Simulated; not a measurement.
# Mn3Al: magnetic states

The task, for Mn3Al: see how the held total moment moves the results.

Method: DFT PBEsol, scalar-relativistic, plane waves, PAW.

## 1. Starting point

The structure is cubic, space group Fm-3m (No. 225). Conventional cell: a = 5.716 Å, b = 5.716 Å, c = 5.716 Å, α = 90.00°, β = 90.00°, γ = 90.00°. Mn (site symmetry -43m) has 4 Al at 2.48 Å and 4 Mn at 2.48 Å as nearest neighbours. Mn (site symmetry m-3m) has 8 Mn at 2.48 Å as nearest neighbours. Around Al (site symmetry m-3m) lie 8 Mn at 2.48 Å.

As a file:

```
Mn Al
1.0
     0.00000    2.85803    2.85803
     2.85803    0.00000    2.85803
     2.85803    2.85803    0.00000
Mn Al
3 1
Cartesian
  4.2870 4.2870 4.2870
  1.4290 1.4290 1.4290
  0.0000 0.0000 0.0000
  2.8580 2.8580 2.8580
```

Source of the structure: the Materials Project (structure only). It is taken as it stands there.

## 2. The base input

The input, input.yaml:

```yaml
crystal:
  lattice:
    - [0.0, 2.858028, 2.858028]
    - [2.858028, 0.0, 2.858028]
    - [2.858028, 2.858028, 0.0]
  atoms:
    - { symbol: Mn, position: [0.75, 0.75, 0.75], spin: 1.05 }
    - { symbol: Mn, position: [0.25, 0.25, 0.25], spin: 1.05 }
    - { symbol: Mn, position: [0.0, 0.0, 0.0], spin: 0.97 }
    - { symbol: Al, position: [0.5, 0.5, 0.5] }
basis:
  ecutwfc: 420
kpoints:
  mp_grid: { grid: [12, 12, 12] }
hamiltonian:
  xc: pbesol
scf:
  occupations: { method: gaussian, width: 0.1 }
output:
  forces: true
  stress: true
  eigenvalues: true
  populations: true
magnetization:
  spin_polarized: true
```

It was run beforehand and gave: -3032.8070 eV/atom at zero smearing, pressure -2.70 GPa, largest force 0.000 eV/Å, no gap on the mesh, site moments Mn -1.14 (×2), Mn +2.31 μB, in 23 SCF cycles and 79 s.

## 3. Held total moment: 0 μB

The input, input.yaml:

```yaml
crystal:
  lattice:
    - [0.0, 2.858028, 2.858028]
    - [2.858028, 0.0, 2.858028]
    - [2.858028, 2.858028, 0.0]
  atoms:
    - { symbol: Mn, position: [0.75, 0.75, 0.75] }
    - { symbol: Mn, position: [0.25, 0.25, 0.25] }
    - { symbol: Mn, position: [0.0, 0.0, 0.0] }
    - { symbol: Al, position: [0.5, 0.5, 0.5] }
basis:
  ecutwfc: 420
kpoints:
  mp_grid: { grid: [12, 12, 12] }
hamiltonian:
  xc: pbesol
scf:
  occupations: { method: gaussian, width: 0.1 }
  lower_state_search: "off"
output:
  forces: true
  stress: true
  eigenvalues: true
magnetization:
  spin_polarized: true
  initial_magnetization: 0.0
  spin_locking: { lock_magnetization: hard }
```

Started as:

```
dft run input.yaml --threads 1 --pin off --max-ram 2560MiB --backend cpu --events-out ev --progress --plain --runs-dir out
```

Log, shortened:

```text
Warning: output.stress: scf.convergence.dr2_threshold = 1e-7 eV (the SCF's general default) is looser than the 4e-10 eV advised for a printed stress (1e-10 eV for each atom of the cell: 4). What an SCF threshold leaves in a stress goes as its square root, and in the free energy as the [...]
Warning: RAYON_NUM_THREADS=1 ignored (pool sized by the plan → 1); use --threads N
[...]
Pseudopotentials: kind: paw
Pseudopotential: Mn, paw, valence charge 15, recommended cutoff 420 eV (normal), Mn.paw
Pseudopotential: Al, paw, valence charge 3, recommended cutoff 420 eV (normal), Al.paw
Functional definition: PBEsol
[...]
Crystal: 4 atoms, lattice volume = 46.691 Å³
Basis set: ecut = 420 eV, 941 PW (Γ), exchange–correlation on 60×60×60 points (8 copies of the dense FFT grid, shifted against one another)
Bands: 29, of which v1, the nominal top of the filled ones, is band 24 counted from 1 (23 counted from 0)
Symmetry: 48 space group operations
Space group: Fm-3m (ITA 225), of the structure as read, at distance tolerance 3.6e-5 Å
k-points: 72 of 1728
[...]
SCF iter   1: F=—  HF=-12132.269149 eV  |F-HF|=—  |Δ(HF+E_count)|=         —  Δρ=8.14e-2 (↑8.14e-2 ↓8.14e-2)  dr2=1.11e1  dr2_m=0.00e0  M=0.000 μB ∫|m|=0.000 μB  β_m=0.30  ethr=3.10e-3  ⟨swp⟩=4.6  Hψ=7186  notcnv=0
[...]
spin=Collinear: Kerker preconditioning applied to the charge; magnetization (m = ρ↑ − ρ↓) channel mixes plain (no charge-response kernel on spin).
[...]
SCF iter  13: F=-12130.977028 eV  HF=-12130.977028 eV  |F-HF|=3.49e-9  |Δ(HF+E_count)|=   4.06e-8  Δρ=1.72e-6 (↑1.72e-6 ↓1.72e-6)  dr2=3.81e-9  dr2_m=0.00e0  M=0.000 μB ∫|m|=0.000 μB  ethr=2.08e-10  ⟨swp⟩=4.1  Hψ=6722  notcnv=0
[...]
SCF converged after 13 iterations
Stability checked in part: among states of this total moment the steps that led to this state did not find it unstable. No probe was made; neither looks for a lower state of another moment (fixed_total_moment; see scf.lower_state_search)
Magnetization: 0.0000 μB (24.0000 up, 24.0000 down)
Absolute magnetization: 0.0000 μB (∫|ρ↑−ρ↓|)
Spin contamination: 0.0000 ħ² per cell (⟨S²⟩ above its minimum at these occupations)
Per-site moments (μB) at R_I (Å): [(0.0, 1.020989001749983), (0.0, 1.0209890017499832), (0.0, 1.0209890017499832), (0.0, 1.020989001749983)]
Free energy (F): -12130.977028 eV
[...]
E sigma→0 (E₀):  -12130.959048 eV
Entropy (-TS):   -0.035959 eV (-8.990 meV/atom)
Fermi energy:    16.526244 (↑ 16.526244, ↓ 16.526244) eV
[...]
--- Forces (eV/Å), atoms counted from 1 ---
  atom   1  Mn    -0.00000000     0.00000000     0.00000000
  atom   2  Mn    -0.00000000    -0.00000000     0.00000000
  atom   3  Mn    -0.00000000     0.00000000    -0.00000000
  atom   4  Al    -0.00000000     0.00000000    -0.00000000
[...]
--- Stress (GPa, compression-positive) ---
      -12.756560       0.000000      -0.000000
       -0.000000     -12.756560       0.000000
        0.000000      -0.000000     -12.756560
  P = ⅓ Tr σ = -12.7566 GPa (-127.566 kbar)
--- Band table (eV; the first three rows and the last of 144) ---
[...]
```

Run time: 6.3 s. Hardware: 1 thread of Intel Xeon 6975P-C (Granite Rapids), shared host; peak memory 0.43 GiB.

Result: -3032.7398 eV/atom at zero smearing, pressure -12.76 GPa and no gap on the mesh. The log warns that no starting moments were given.

## 4. Held total moment set to 1.88 μB

Changes to input.yaml since step 3:

```diff
@@ -25,3 +25,3 @@
   spin_polarized: true
-  initial_magnetization: 0.0
+  initial_magnetization: 1.88
   spin_locking: { lock_magnetization: hard }
```

Started as:

```
dft run input.yaml --threads 1 --pin off --max-ram 2560MiB --backend cpu --events-out ev --progress --plain --runs-dir out
```

Log, shortened:

```text
[...]
SCF converged after 15 iterations
Stability checked in part: among states of this total moment the steps that led to this state did not find it unstable. No probe was made; neither looks for a lower state of another moment (fixed_total_moment; see scf.lower_state_search)
Magnetization: 1.8800 μB (24.9400 up, 23.0600 down)
Absolute magnetization: 1.9575 μB (∫|ρ↑−ρ↓|, with the PAW one-centre terms)
Spin contamination: 0.0190 ħ² per cell (⟨S²⟩ above its minimum at these occupations)
Per-site moments (μB) at R_I (Å): [(0.6133266138090606, 1.020989001749983), (0.6133266138090612, 1.0209890017499832), (0.6365205159121311, 1.0209890017499832), (-0.012370264647047862, 1.020989001749983)]
Free energy (F): -12131.035843 eV
[...]
E sigma→0 (E₀):  -12131.020731 eV
Entropy (-TS):   -0.030223 eV (-7.556 meV/atom)
Fermi energy:    16.484518 (↑ 16.457322, ↓ 16.511715) eV
[...]
--- Forces (eV/Å), atoms counted from 1 ---
  atom   1  Mn    -0.00000000     0.00000000    -0.00000000
  atom   2  Mn     0.00000000    -0.00000000    -0.00000000
  atom   3  Mn    -0.00000000     0.00000000    -0.00000000
  atom   4  Al    -0.00000000     0.00000000     0.00000000
[...]
--- Stress (GPa, compression-positive) ---
      -10.875777       0.000000       0.000000
        0.000000     -10.875777      -0.000000
        0.000000       0.000000     -10.875777
  P = ⅓ Tr σ = -10.8758 GPa (-108.758 kbar)
--- Band table (eV; the first three rows and the last of 144) ---
[...]
```

Run time: 9 s. Hardware: 1 thread of Intel Xeon 6975P-C (Granite Rapids), shared host; peak memory 0.45 GiB.

Result: -3032.7552 eV/atom at zero smearing, pressure -10.88 GPa and no gap on the mesh. Site moments in spheres: Mn +0.61 (×2), Mn +0.64 μB; cell moment 1.88 μB.

## 5. Held total moment: 3.75 μB

Changes to input.yaml since step 4:

```diff
@@ -25,3 +25,3 @@
   spin_polarized: true
-  initial_magnetization: 1.88
+  initial_magnetization: 3.75
   spin_locking: { lock_magnetization: hard }
```

Started as:

```
dft run input.yaml --threads 1 --pin off --max-ram 2560MiB --backend cpu --events-out ev --progress --plain --runs-dir out
```

Log, shortened:

```text
Warning: output.stress: scf.convergence.dr2_threshold = 1e-7 eV (the SCF's general default) is looser than the 4e-10 eV advised for a printed stress (1e-10 eV for each atom of the cell: 4). What an SCF threshold leaves in a stress goes as its square root, and in the free energy as the [...]
Warning: RAYON_NUM_THREADS=1 ignored (pool sized by the plan → 1); use --threads N
[...]
Pseudopotentials: kind: paw
Pseudopotential: Mn, paw, valence charge 15, recommended cutoff 420 eV (normal), Mn.paw
Pseudopotential: Al, paw, valence charge 3, recommended cutoff 420 eV (normal), Al.paw
Functional definition: PBEsol
[...]
Crystal: 4 atoms, lattice volume = 46.691 Å³
Basis set: ecut = 420 eV, 941 PW (Γ), exchange–correlation on 60×60×60 points (8 copies of the dense FFT grid, shifted against one another)
Bands: 32, of which v1, the nominal top of the filled ones, is band 24 counted from 1 (23 counted from 0)
Symmetry: 48 space group operations
Space group: Fm-3m (ITA 225), of the structure as read, at distance tolerance 3.6e-5 Å
[...]
Magnetization: 3.7500 μB (25.8750 up, 22.1250 down)
Absolute magnetization: 3.8545 μB (∫|ρ↑−ρ↓|, with the PAW one-centre terms)
Spin contamination: 0.0443 ħ² per cell (⟨S²⟩ above its minimum at these occupations)
Per-site moments (μB) at R_I (Å): [(1.2263195446085173, 1.020989001749983), (1.226319544608518, 1.0209890017499832), (1.2116625284010154, 1.0209890017499832), (-0.0223253501106549, 1.020989001749983)]
Free energy (F): -12130.989042 eV
[...]
E sigma→0 (E₀):  -12130.975697 eV
Entropy (-TS):   -0.026690 eV (-6.672 meV/atom)
Fermi energy:    16.468215 (↑ 16.567259, ↓ 16.369170) eV
[...]
--- Forces (eV/Å), atoms counted from 1 ---
  atom   1  Mn    -0.00000000     0.00000000     0.00000000
  atom   2  Mn    -0.00000000     0.00000000     0.00000000
  atom   3  Mn    -0.00000000    -0.00000000    -0.00000000
  atom   4  Al    -0.00000000     0.00000000    -0.00000000
[...]
--- Stress (GPa, compression-positive) ---
       -5.111639       0.000000       0.000000
        0.000000      -5.111639      -0.000000
        0.000000       0.000000      -5.111639
  P = ⅓ Tr σ = -5.1116 GPa (-51.116 kbar)
--- Band table (eV; the first three rows and the last of 144) ---
[...]
```

Wall time 16 s (1 thread of Intel Xeon 6975P-C (Granite Rapids), shared host); peak memory 0.47 GiB.

Result: -3032.7439 eV/atom at zero smearing, pressure -5.11 GPa and no gap on the mesh. Site moments in spheres: Mn +1.23 (×2), Mn +1.21 μB; cell moment 3.75 μB.

## 6. Held total moment: 5.62 μB

Changes to input.yaml since step 5:

```diff
@@ -25,3 +25,3 @@
   spin_polarized: true
-  initial_magnetization: 3.75
+  initial_magnetization: 5.62
   spin_locking: { lock_magnetization: hard }
```

Started as:

```
dft run input.yaml --threads 1 --pin off --max-ram 2560MiB --backend cpu --events-out ev --progress --plain --runs-dir out
```

Log, shortened:

```text
[...]
SCF converged after 16 iterations
Stability checked in part: among states of this total moment the steps that led to this state did not find it unstable. No probe was made; neither looks for a lower state of another moment (fixed_total_moment; see scf.lower_state_search)
Magnetization: 5.6200 μB (26.8100 up, 21.1900 down)
Absolute magnetization: 5.7901 μB (∫|ρ↑−ρ↓|, with the PAW one-centre terms)
Spin contamination: 0.1323 ħ² per cell (⟨S²⟩ above its minimum at these occupations)
Per-site moments (μB) at R_I (Å): [(2.118163229000859, 1.020989001749983), (2.11816322900086, 1.0209890017499832), (1.2544406896933695, 1.0209890017499832), (-0.04052453283749805, 1.020989001749983)]
Free energy (F): -12130.664892 eV
[...]
E sigma→0 (E₀):  -12130.648060 eV
Entropy (-TS):   -0.033664 eV (-8.416 meV/atom)
Fermi energy:    16.661358 (↑ 16.826394, ↓ 16.496323) eV
[...]
--- Forces (eV/Å), atoms counted from 1 ---
  atom   1  Mn    -0.00000000     0.00000000     0.00000000
  atom   2  Mn    -0.00000000     0.00000000    -0.00000000
  atom   3  Mn    -0.00000000     0.00000000     0.00000000
  atom   4  Al    -0.00000000     0.00000000     0.00000000
[...]
--- Stress (GPa, compression-positive) ---
        4.108948       0.000000       0.000000
       -0.000000       4.108948      -0.000000
       -0.000000       0.000000       4.108948
  P = ⅓ Tr σ = 4.1089 GPa (41.089 kbar)
--- Band table (eV; the first three rows and the last of 144) ---
[...]
```

It took 15 s on 1 thread of Intel Xeon 6975P-C (Granite Rapids), shared host; peak memory 0.46 GiB.

Read-out: -3032.6620 eV/atom at zero smearing, pressure 4.11 GPa and no gap on the mesh. Site moments in spheres: Mn +2.12 (×2), Mn +1.25 μB; cell moment 5.62 μB.

[end of part 1 of 2]
